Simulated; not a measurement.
# Pt: a trial structure relaxed, part 3 of 4

Aim: relax Pt from this start, C type (P6_3/mmc, No. 194), and see where it ends.

DFT PBE, scalar-relativistic, plane waves, PAW. Earlier steps stand in the parts before.

## 4. Full relaxation

A COD entry behind a cell of this session may itself be a prediction, so a difference from it is no test against experiment.

Input file input.yaml:

```yaml
crystal:
  lattice:
    - [4.0651526954, 0.0, 0.0]
    - [-2.0325763477, 3.5205255045, 0.0]
    - [0.0, 0.0, 13.4502828055]
  atoms:
    - { symbol: Pt, position: [0.0, 0.0, 0.0931248842] }
    - { symbol: Pt, position: [0.0, 0.0, 0.5931248842] }
    - { symbol: Pt, position: [0.0, 0.0, 0.4068751158] }
    - { symbol: Pt, position: [0.0, 0.0, 0.9068751158] }
    - { symbol: Pt, position: [0.3333333333, 0.6666666667, 0.1581435772] }
    - { symbol: Pt, position: [0.6666666667, 0.3333333333, 0.6581435772] }
    - { symbol: Pt, position: [0.3333333333, 0.6666666667, 0.3418564228] }
    - { symbol: Pt, position: [0.6666666667, 0.3333333333, 0.8418564228] }
basis:
  ecutwfc: 420
kpoints:
  mp_grid: { grid: [12, 12, 4] }
hamiltonian:
  xc: pbe
scf:
  occupations: { method: gaussian, width: 0.1 }
output:
  forces: true
  stress: true
  eigenvalues: true
relax:
  adjacent_minimum: "off"
  f_tol: 0.01
  max_steps: 80
  cell: { stress_tol: 0.05 }
```

What it wrote:

```text
Warning: RAYON_NUM_THREADS=1 ignored (pool sized by the plan → 1); use --threads N
Engine: dft, x86_64-unknown-linux-gnu
Pseudopotentials: kind: paw
Pseudopotential: Pt, paw, valence charge 18, recommended cutoff 420 eV (normal), Pt.paw
Functional definition: PBE
  parameter kappa = 0.804
  parameter beta = 0.06672455060314922
  exchange = pbe_x(kappa = kappa, mu = beta*pi^2/3)
  correlation = pbe_c(beta = beta)
Crystal: 8 atoms, lattice volume = 192.493 Å³
Basis set: ecut = 420 eV, 3789 PW (Γ), exchange–correlation on 60×60×180 points (8 copies of the dense FFT grid, shifted against one another)
Bands: 87, of which v1, the nominal top of the filled ones, is band 72 counted from 1 (71 counted from 0)
Symmetry: 24 space group operations
Space group: P63/mmc (ITA 194), of the structure as read, at distance tolerance 5.8e-5 Å
k-points: 57 of 576
Non-local potential: Pt, projectors of the file, l = 0: 3, l = 1: 2, l = 2: 2, l = 3: 1
PAW form: soft (Blöchl's): semilocal exchange-correlation on the pseudo side does not see the compensation charge
PAW one-centre angular grid: Pt, 590 points (default); XC on 64 Gauss nodes
Initial density: superposition of atomic densities (neutral atoms: chi_scale 0, normalization atom), corrected by the library's trained network
Initial wavefunctions: pseudopotential atomic-orbital guess
Functional: x = pbe(κ = 0.804, μ = 0.2195149727645171), c = pbe(β = 0.06672455060314922)
SCF iter   1: F=—  HF=-100175.749775 eV  |F-HF|=—  |Δ(HF+E_count)|=         —  Δρ=5.00e-3  dr2=4.23e-2  ethr=1.77e-3  ⟨swp⟩=5.3  Hψ=16698  notcnv=0  defer=104
preconditioner: auto → LDOS  [metal: Δε(μ)=0.001 eV  Ē_g=6.555 eV  σ=0.100 eV  W_gap=0.00  n_scr=64 (ndim 8)  ℏωp=23.9 eV  f_vac=0.077  D(μ)=18.27/eV (n_scr^D=238)  β→1.0]
SCF iter   2: F=—  HF=-100175.757261 eV  |F-HF|=—  |Δ(HF+E_count)|=   7.49e-3  Δρ=2.65e-3  dr2=1.49e-2  ethr=2.94e-5  ⟨swp⟩=2.1  Hψ=8018  notcnv=0  defer=113
SCF iter   3: F=—  HF=-100175.755202 eV  |F-HF|=—  |Δ(HF+E_count)|=   2.06e-3  Δρ=1.36e-3  dr2=6.06e-3  ethr=1.03e-5  ⟨swp⟩=2.0  Hψ=6899  notcnv=0  defer=113
SCF iter   4: F=—  HF=-100175.754737 eV  |F-HF|=—  |Δ(HF+E_count)|=   4.65e-4  Δρ=7.25e-4  dr2=2.52e-3  ethr=4.21e-6  ⟨swp⟩=2.5  Hψ=6880  notcnv=0  defer=113
SCF iter   5: F=—  HF=-100175.754470 eV  |F-HF|=—  |Δ(HF+E_count)|=   2.67e-4  Δρ=3.06e-4  dr2=3.20e-4  ethr=1.75e-6  ⟨swp⟩=2.1  Hψ=6229  notcnv=0  defer=113
SCF iter   6: F=—  HF=-100175.754433 eV  |F-HF|=—  |Δ(HF+E_count)|=   3.68e-5  Δρ=6.78e-5  dr2=1.10e-5  ethr=2.22e-7  ⟨swp⟩=1.1  Hψ=4747  notcnv=0  defer=113
SCF iter   7: F=—  HF=-100175.754641 eV  |F-HF|=—  |Δ(HF+E_count)|=   2.07e-4  Δρ=1.90e-5  dr2=7.34e-7  ethr=7.67e-9  ⟨swp⟩=2.0  Hψ=6989  notcnv=0  defer=113
SCF iter   8: F=-100175.754641 eV  HF=-100175.754641 eV  |F-HF|=2.39e-8  |Δ(HF+E_count)|=   2.60e-7  Δρ=5.10e-6  dr2=5.98e-8  ethr=6.94e-11  ⟨swp⟩=7.4  Hψ=18821  notcnv=0
SCF 1 converged in 8 iterations: F = -100175.754641 eV  dr2 = 5.98e-8
relax step   1: F+E_penalty+E_count = -100175.75464083 eV  Δ(F+E_penalty+E_count) = +0.000e0 eV  max|allowed force component| = 1.208e-2 eV/Å  Δτ_max = 0.0000 Å  P = -0.188 GPa  Ω = 192.493 Å³  (8 SCF iters, dr2 threshold 1.00e-7 eV, accepted)
[... from here on, the SCF cycles and remarks between the steps are left out ...]
relax step   2: F+E_penalty+E_count = -100175.75523239 eV  Δ(F+E_penalty+E_count) = -5.916e-4 eV  max|allowed force component| = 1.797e-2 eV/Å  Δτ_max = 0.0022 Å  P = +0.150 GPa  Ω = 191.906 Å³  energy of the carried Pulay correction = +1.934e-4 eV  (5 SCF iters, dr2 threshold 1.20e-7 eV, accepted)
relax step   3: F+E_penalty+E_count = -100175.75630298 eV  Δ(F+E_penalty+E_count) = -1.071e-3 eV  max|allowed force component| = 2.595e-2 eV/Å  Δτ_max = 0.0049 Å  P = +0.123 GPa  Ω = 191.889 Å³  energy of the carried Pulay correction = +1.991e-4 eV  (7 SCF iters, dr2 threshold 1.01e-7 eV, accepted)
relax step   4: F+E_penalty+E_count = -100175.76186858 eV  Δ(F+E_penalty+E_count) = -5.566e-3 eV  max|allowed force component| = 4.820e-2 eV/Å  Δτ_max = 0.0164 Å  P = +0.253 GPa  Ω = 191.370 Å³  energy of the carried Pulay correction = +3.702e-4 eV  (8 SCF iters, dr2 threshold 7.52e-8 eV, accepted)
relax step   5: F+E_penalty+E_count = -100175.78270021 eV  Δ(F+E_penalty+E_count) = -2.083e-2 eV  max|allowed force component| = 1.396e-1 eV/Å  Δτ_max = 0.0267 Å  P = +0.348 GPa  Ω = 190.388 Å³  energy of the carried Pulay correction = +6.959e-4 eV  (8 SCF iters, dr2 threshold 2.89e-7 eV, accepted)
relax step   6: F+E_penalty+E_count = -100175.84018839 eV  Δ(F+E_penalty+E_count) = -5.749e-2 eV  max|allowed force component| = 2.518e-1 eV/Å  Δτ_max = 0.0295 Å  P = +0.342 GPa  Ω = 188.919 Å³  energy of the carried Pulay correction = +1.186e-3 eV  (7 SCF iters, dr2 threshold 8.00e-7 eV, accepted)
relax step   7: F+E_penalty+E_count = -100176.06687938 eV  Δ(F+E_penalty+E_count) = -2.267e-1 eV  max|allowed force component| = 9.468e-2 eV/Å  Δτ_max = 0.0574 Å  P = -0.873 GPa  Ω = 186.364 Å³  energy of the carried Pulay correction = +2.047e-3 eV  (8 SCF iters, dr2 threshold 8.00e-7 eV, accepted)
relax step   8: F+E_penalty+E_count = -100176.48642677 eV  Δ(F+E_penalty+E_count) = -4.195e-1 eV  max|allowed force component| = 3.106e-1 eV/Å  Δτ_max = 0.0583 Å  P = -0.648 GPa  Ω = 177.598 Å³  energy of the carried Pulay correction = +5.093e-3 eV  (8 SCF iters, dr2 threshold 8.00e-7 eV, accepted)
relax step   9: F+E_penalty+E_count = -100176.86413268 eV  Δ(F+E_penalty+E_count) = -3.777e-1 eV  max|allowed force component| = 8.075e-1 eV/Å  Δτ_max = 0.0390 Å  P = -0.550 GPa  Ω = 169.110 Å³  energy of the carried Pulay correction = +8.184e-3 eV  (6 SCF iters, dr2 threshold 8.00e-7 eV, accepted)
relax step  10: F+E_penalty+E_count = -100177.50620449 eV  Δ(F+E_penalty+E_count) = -6.421e-1 eV  max|allowed force component| = 4.301e-1 eV/Å  Δτ_max = 0.0303 Å  P = -2.604 GPa  Ω = 159.883 Å³  energy of the carried Pulay correction = +1.171e-2 eV  (6 SCF iters, dr2 threshold 8.00e-7 eV, accepted)
relax step  11: F+E_penalty+E_count = -100178.76505740 eV  Δ(F+E_penalty+E_count) = -1.259e0 eV  max|allowed force component| = 8.521e-2 eV/Å  Δτ_max = 0.0352 Å  P = -5.168 GPa  Ω = 147.859 Å³  energy of the carried Pulay correction = +1.660e-2 eV  (7 SCF iters, dr2 threshold 8.00e-7 eV, accepted)
relax step  12: F+E_penalty+E_count = -100180.33197806 eV  Δ(F+E_penalty+E_count) = -1.567e0 eV  max|allowed force component| = 2.149e-1 eV/Å  Δτ_max = 0.0405 Å  P = -4.360 GPa  Ω = 134.117 Å³  energy of the carried Pulay correction = +2.263e-2 eV  (7 SCF iters, dr2 threshold 8.00e-7 eV, accepted)
relax step  13: F+E_penalty+E_count = -100180.41597036 eV  Δ(F+E_penalty+E_count) = -8.399e-2 eV  max|allowed force component| = 4.360e-1 eV/Å  Δτ_max = 0.0337 Å  P = +11.165 GPa  Ω = 119.990 Å³  energy of the carried Pulay correction = +2.938e-2 eV  (7 SCF iters, dr2 threshold 8.00e-7 eV, accepted)
relax step  14: F+E_penalty+E_count = -100180.68065474 eV  Δ(F+E_penalty+E_count) = -2.647e-1 eV  max|allowed force component| = 2.683e-1 eV/Å  Δτ_max = 0.0149 Å  P = -3.706 GPa  Ω = 128.897 Å³  energy of the carried Pulay correction = +2.505e-2 eV  (6 SCF iters, dr2 threshold 8.00e-7 eV, accepted)
relax step  15: F+E_penalty+E_count = -100180.60021052 eV  Δ(F+E_penalty+E_count) = +8.044e-2 eV  max|allowed force component| = 1.042e0 eV/Å  Δτ_max = 0.0245 Å  P = +5.702 GPa  Ω = 125.866 Å³  energy of the carried Pulay correction = +2.650e-2 eV  (6 SCF iters, dr2 threshold 8.00e-7 eV, rejected (line search))
relax step  16: F+E_penalty+E_count = -100180.71706456 eV  Δ(F+E_penalty+E_count) = -3.641e-2 eV  max|allowed force component| = 7.103e-2 eV/Å  Δτ_max = 0.0038 Å  P = -0.764 GPa  Ω = 126.766 Å³  energy of the carried Pulay correction = +2.607e-2 eV  (9 SCF iters, accepted)
relax step  17: F+E_penalty+E_count = -100180.71823233 eV  Δ(F+E_penalty+E_count) = -1.168e-3 eV  max|allowed force component| = 1.631e-2 eV/Å  Δτ_max = 0.0016 Å  P = +0.195 GPa  Ω = 126.371 Å³  energy of the carried Pulay correction = +2.626e-2 eV  (6 SCF iters, dr2 threshold 8.00e-7 eV, accepted)
relax step  18: F+E_penalty+E_count = -100180.71828732 eV  Δ(F+E_penalty+E_count) = -5.499e-5 eV  max|allowed force component| = 9.666e-5 eV/Å  Δτ_max = 0.0002 Å  P = -0.003 GPa  Ω = 126.412 Å³  energy of the carried Pulay correction = +2.624e-2 eV  (6 SCF iters, dr2 threshold 5.75e-7 eV, accepted)
relax step  19: F+E_penalty+E_count = -100182.22502663 eV  Δ(F+E_penalty+E_count) = -1.507e0 eV  max|allowed force component| = 1.193e-1 eV/Å  Δτ_max = 0.0000 Å  P = +12.792 GPa  Ω = 126.412 Å³  stress off target by 3.79e1 GPa  SCF on the basis re-selected at this cell (its energy is not comparable with the rows above)  (8 SCF iters)
relax step  20: F+E_penalty+E_count = -100183.06676767 eV  Δ(F+E_penalty+E_count) = -8.417e-1 eV  max|allowed force component| = 1.363e-1 eV/Å  Δτ_max = 0.0112 Å  P = +7.365 GPa  Ω = 127.046 Å³  energy of the carried Pulay correction = -1.152e-3 eV  (6 SCF iters, dr2 threshold 8.00e-7 eV, accepted)
relax step  21: F+E_penalty+E_count = -100183.47705385 eV  Δ(F+E_penalty+E_count) = -4.103e-1 eV  max|allowed force component| = 3.545e-2 eV/Å  Δτ_max = 0.0056 Å  P = +2.726 GPa  Ω = 128.551 Å³  energy of the carried Pulay correction = -2.698e-3 eV  (6 SCF iters, dr2 threshold 8.00e-7 eV, accepted)
relax step  22: F+E_penalty+E_count = -100183.56385501 eV  Δ(F+E_penalty+E_count) = -8.680e-2 eV  max|allowed force component| = 3.886e-3 eV/Å  Δτ_max = 0.0058 Å  P = -0.565 GPa  Ω = 130.266 Å³  energy of the carried Pulay correction = -4.139e-3 eV  (6 SCF iters, dr2 threshold 8.00e-7 eV, accepted)
relax step  23: F+E_penalty+E_count = -100183.56519622 eV  Δ(F+E_penalty+E_count) = -1.341e-3 eV  max|allowed force component| = 7.307e-3 eV/Å  Δτ_max = 0.0008 Å  P = +0.432 GPa  Ω = 129.751 Å³  energy of the carried Pulay correction = -3.990e-3 eV  (6 SCF iters, dr2 threshold 8.00e-7 eV, accepted)
relax step  24: F+E_penalty+E_count = -100183.56565091 eV  Δ(F+E_penalty+E_count) = -4.547e-4 eV  max|allowed force component| = 1.558e-2 eV/Å  Δτ_max = 0.0005 Å  P = +0.044 GPa  Ω = 129.948 Å³  energy of the carried Pulay correction = -4.050e-3 eV  (6 SCF iters, dr2 threshold 8.00e-7 eV, accepted)
relax step  25: F+E_penalty+E_count = -100183.56566619 eV  Δ(F+E_penalty+E_count) = -1.528e-5 eV  max|allowed force component| = 1.251e-3 eV/Å  Δτ_max = 0.0005 Å  P = -0.003 GPa  Ω = 129.977 Å³  energy of the carried Pulay correction = -4.071e-3 eV  (6 SCF iters, dr2 threshold 2.99e-8 eV, accepted)
relax step  26: F+E_penalty+E_count = -100183.57069046 eV  Δ(F+E_penalty+E_count) = -5.024e-3 eV  max|allowed force component| = 2.766e-4 eV/Å  Δτ_max = 0.0000 Å  P = +0.098 GPa  Ω = 129.977 Å³  stress off target by 2.67e-1 GPa  SCF on the basis re-selected at this cell (its energy is not comparable with the rows above)  (6 SCF iters)
relax step  27: F+E_penalty+E_count = -100183.57077186 eV  Δ(F+E_penalty+E_count) = -8.140e-5 eV  max|allowed force component| = 9.707e-4 eV/Å  Δτ_max = 0.0002 Å  P = +0.002 GPa  Ω = 130.041 Å³  energy of the carried Pulay correction = -2.588e-5 eV  (6 SCF iters, dr2 threshold 1.79e-7 eV, accepted)
relax step  28: F+E_penalty+E_count = -100183.57080327 eV  Δ(F+E_penalty+E_count) = -3.142e-5 eV  max|allowed force component| = 9.683e-4 eV/Å  Δτ_max = 0.0000 Å  P = +0.002 GPa  Ω = 130.041 Å³  stress off target by 1.06e-2 GPa  SCF on the basis re-selected at this cell (its energy is not comparable with the rows above)  (7 SCF iters)
basis re-selected at this cell: Δ(F+E_penalty+E_count) = -3.142e-5 eV, ΔP = -0.001 GPa vs the last step (what re-selecting the basis moved, of the pressure what is left beyond the Pulay correction that the steps carried, after the strain that the cell walked since its last selection, with what the two solves' SCF thresholds leave and, on support functions, any second-order correction that the steps lacked; it is no measure of the basis error at this ecutwfc). This SCF's stress stands 1.06e-2 GPa from its target on what of the cell is left free (relax.cell.stress_tol is 5.00e-2 GPa) and its largest allowed force component is 9.68e-4 eV/Å (relax.f_tol is 1.00e-2 eV/Å): within both
SCF converged after 7 iterations
Free energy (F): -100183.570803 eV
Harris-Foulkes:  -100183.570803 eV  (|F-HF|=2.91e-11)
Internal energy: -100183.508486 eV  (E = F + TS)
E sigma→0 (E₀):  -100183.539645 eV
Entropy (-TS):   -0.062317 eV (-7.790 meV/atom)
Fermi energy:    21.270350 eV
--- Per-component energies (eV) ---
  E_band       = -1315.196757
  E_kinetic    = 5096.167552
  E_local      = -12773.167318  (includes V_loc(G=0)·N_el)
  E_nonlocal   = 1597.467901
  E_hartree    = 4746.502741
  E_xc         = -2092.504777
  E_vxc        = -2420.265309  (∫ρ·V_xc dr)
  E_paw        = -75631.692793  (= ΣΔE_a)
  E_vpaw       = -2308.406619  (= ΣTr[D̂ρ^β])
  E_aug_tail   = 0.001555  (compensation charges beyond the density's cutoff)
  E_ewald      = -21126.283346
  E_smearing   = -0.062317  (= −TS)
  E_closure    = 0.000000  (closes the sum)
  Σ components = -100183.570803   (vs F -100183.570803, Δ=0.00e0)
--- Forces (eV/Å), atoms counted from 1 ---
  atom   1  Pt    -0.00000000     0.00000000     0.00096826
  atom   2  Pt     0.00000000    -0.00000000     0.00096826
  atom   3  Pt     0.00000000     0.00000000    -0.00096826
  atom   4  Pt    -0.00000000    -0.00000000    -0.00096826
  atom   5  Pt    -0.00000000    -0.00000000    -0.00063563
  atom   6  Pt     0.00000000     0.00000000    -0.00063563
  atom   7  Pt    -0.00000000    -0.00000000     0.00063563
  atom   8  Pt     0.00000000     0.00000000     0.00063563
  max |Σ_I F_I| component: 5.55e-17 eV/Å
--- Stress (GPa, compression-positive) ---
       -0.002778       0.000000      -0.000000
        0.000000      -0.002778      -0.000000
       -0.000000      -0.000000       0.010556
  P = ⅓ Tr σ = 0.0017 GPa (0.017 kbar)
--- Band table (eV; the first three rows and the last of 57) ---
  k-point 0: bands = ["-77.1791", "-77.1783", "-77.1703", "-77.1671", "-77.1631", "-77.1599", "-77.1521", "-77.1512", "-31.5362", "-31.4861", "-31.4733", "-31.3619", "-31.3166", "-31.2221", "-31.2221", "-31.2191", "-31.2191", "-31.2127", "-31.2127", "-31.2043", "-31.2043", "-31.2020", "-31.1988", "-31.1988", "-31.1915", "-31.1903", "-31.1903", "-31.1841", "-31.1841", "-31.1810", "-31.1810", "-31.1382", "11.7063", "12.1444", "12.1510", "12.9823", "13.4010", "14.0127", "14.0135", "14.3052", "16.0997", "16.2861", "16.2989", "16.4276", "17.7164", "17.7164", "17.7573", "17.7573", "17.7762", "17.7762", "17.7845", "17.8670", "17.8670", "17.9179", "17.9179", "18.0079", "18.0079", "18.0302", "18.0302", "18.0713", "18.0713", "18.8410", "18.8420", "19.4733", "19.4733", "19.6745", "19.6745", "19.7003", "19.7003", "20.1772", "20.1772", "20.2803", "20.3489", "20.3489", "20.9114", "20.9114", "20.9120", "20.9120", "21.2009", "21.2009", "25.3872", "27.5960", "27.6051", "30.8683", "31.8853", "34.9110", "34.9388"]
[... 3 lines left out ...]
--- Relaxed structure (25 steps of the walk, 24 accepted, 3 SCFs on fresh bases) ---
  F+E_penalty+E_count = -100183.57080327 eV   max|allowed force component| = 9.683e-4 eV/Å   (the final SCF, on the basis selected at the relaxed cell)
  cell:  # Å, volume = 130.0410 Å³
    - [2.7366074320741403, 0.0, 0.0]
    - [-1.3683037160370701, 2.3699715563615027, 0.0]
    - [0.0, 0.0, 20.050473806134477]
  atoms:
    - { symbol: Pt, position: [-6.35207237686001e-32, -1.1876732685143252e-31, 0.06552561454062031] }
    - { symbol: Pt, position: [6.049936402305106e-32, 1.1209094572604324e-31, 0.5655256145406202] }
    - { symbol: Pt, position: [-5.32400767193535e-32, -1.09102644034208e-31, 0.43447438545937966] }
    - { symbol: Pt, position: [6.751776015842741e-32, 1.1778946153808598e-31, 0.9344743854593794] }
    - { symbol: Pt, position: [0.3333333333333333, 0.6666666666666667, 0.18453950448592252] }
    - { symbol: Pt, position: [0.6666666666666666, 0.3333333333333333, 0.6845395044859227] }
    - { symbol: Pt, position: [0.3333333333333333, 0.6666666666666667, 0.3154604955140775] }
    - { symbol: Pt, position: [0.6666666666666666, 0.3333333333333333, 0.8154604955140771] }
```

Run time: 21 min. Hardware: 1 thread of an x86-64 CPU, shared host; peak memory 0.92 GiB.

Relaxation path:

```
step  energy from step 1 (eV/cell)  largest force component (eV/Å)  pressure (GPa)  volume (Å³)
   1                        0.0000                          0.0121           -0.19       192.49
   2                       -0.0006                          0.0180            0.15       191.91
   3                       -0.0017                          0.0260            0.12       191.89
   4                       -0.0072                          0.0482            0.25       191.37
   5                       -0.0281                          0.1396            0.35       190.39
   6                       -0.0855                          0.2518            0.34       188.92
   7                       -0.3122                          0.0947           -0.87       186.36
   8                       -0.7318                          0.3106           -0.65       177.60
   9                       -1.1095                          0.8075           -0.55       169.11
  10                       -1.7516                          0.4301           -2.60       159.88
  11                       -3.0104                          0.0852           -5.17       147.86
  12                       -4.5773                          0.2149           -4.36       134.12
  13                       -4.6613                          0.4360           11.16       119.99
  14                       -4.9260                          0.2683           -3.71       128.90
  15                       -4.8456                          1.0424            5.70       125.87
  16                       -4.9624                          0.0710           -0.76       126.77
  17                       -4.9636                          0.0163            0.20       126.37
  18                       -4.9636                          0.0001            0.00       126.41
  19                       -6.4704                          0.1193           12.79       126.41
  20                       -7.3121                          0.1363            7.37       127.05
  21                       -7.7224                          0.0354            2.73       128.55
  22                       -7.8092                          0.0039           -0.56       130.27
  23                       -7.8106                          0.0073            0.43       129.75
  24                       -7.8110                          0.0156            0.04       129.95
  25                       -7.8110                          0.0013            0.00       129.98
  26                       -7.8160                          0.0003            0.10       129.98
  27                       -7.8161                          0.0010            0.00       130.04
  28                       -7.8162                          0.0010            0.00       130.04
```

Step 1 is the start. Steps 19, 26, 28 each repeat the geometry before them on a plane-wave basis chosen anew, so the energy can jump there without any move. The walk judges its steps with a correction for the finite basis (Pulay term) that this column leaves out, so accepted steps can climb here and lower ones be refused.

|  | before | after | change |
| --- | --- | --- | --- |
| a (Å) | 4.065 | 2.737 | -32.7 % |
| b (Å) | 4.065 | 2.737 | -32.7 % |
| c (Å) | 13.450 | 20.050 | +49.1 % |
| volume (Å³/atom) | 24.06 | 16.26 | -32.4 % |
| shortest distance (Å) | 2.471 | 2.625 | +6.2 % |
| space group (0.01 Å) | P6_3/mmc | P6_3/mmc | same |

Forces and stress were held to the start's 24 operations: a distortion of lower symmetry was not tested.

(Continued in part 4 of 4.)
